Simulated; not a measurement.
MgTi2:

```
CELL_PARAMETERS angstrom
5.62681 -1.44149 0.00000
5.62681 1.44149 0.00000
-1.93157 0.00000 6.86683
ATOMIC_POSITIONS crystal
Ti 0.28069 0.28069 0.05790
Ti 0.67389 0.67389 0.32121
Ti 0.32940 0.32940 0.67871
Ti 0.99731 0.99731 0.00184
Mg 0.94320 0.94320 0.38604
Mg 0.60884 0.60884 0.72098
```

The cell comes from a database or a generator and needn't be the stable form of this composition.

| Item | Value |
| --- | --- |
| Program | unnamed code |
| Task | single point |
| Functional | PBE |
| Potentials or basis | built-in PAW |
| Cutoff | 420 eV (not typed: the program's choice for these potentials) |
| k mesh | 10 × 10 × 4 |
| Occupations | fermi-dirac, width 0.05 eV |
| Spin | no spin polarisation |

On this cell: pressure -0.1 GPa; largest force 0.059 eV/Å; band gap on the k mesh none (metal or under the smearing width).

The same run follows on a disturbed copy (atoms moved at random, drawn with an rms of 0.05 Å):

```
Ti Mg
1.0
     5.62681   -1.44149    0.00000
     5.62681    1.44149    0.00000
    -1.93157    0.00000    6.86683
Ti Mg
4 2
Direct
  0.28485 0.27727 0.05718
  0.68760 0.65795 0.32043
  0.30994 0.34832 0.68238
  0.99530 0.99541 0.99962
  0.95689 0.92350 0.38581
  0.60739 0.60968 0.71786
```

Question: What does the disturbed cell give?

Answer: The energy (extrapolated to zero smearing) moves by +2.5 meV/atom; pressure 0.1 GPa; largest force 0.206 eV/Å; band gap on the k mesh none (metal or under the smearing width).

Forces on the atoms (eV/Å):
```
Ti  -0.089 -0.100 -0.049
Ti   0.010  0.142 -0.070
Ti   0.022 -0.199 -0.050
Ti   0.074  0.028  0.091
Mg   0.089  0.122 -0.004
Mg  -0.107  0.006  0.081
```

Stress tensor (GPa, compression positive):
```
-0.26 -0.13  0.39
-0.13  0.50  0.15
 0.39  0.15 -0.09
```

Timing: of two timed runs behind this (PBE single point; inputs of 6 atoms), the shorter took 20 s of wall time and the longer 34 s, on 2 threads of Arm Neoverse V2. Launch command: `dft run input.yaml --threads 2 --pin off --max-ram 5120MiB --backend cpu --events-out ev --progress --plain --runs-dir out`. The hosts were shared, so the times are rough. The program was a development build.
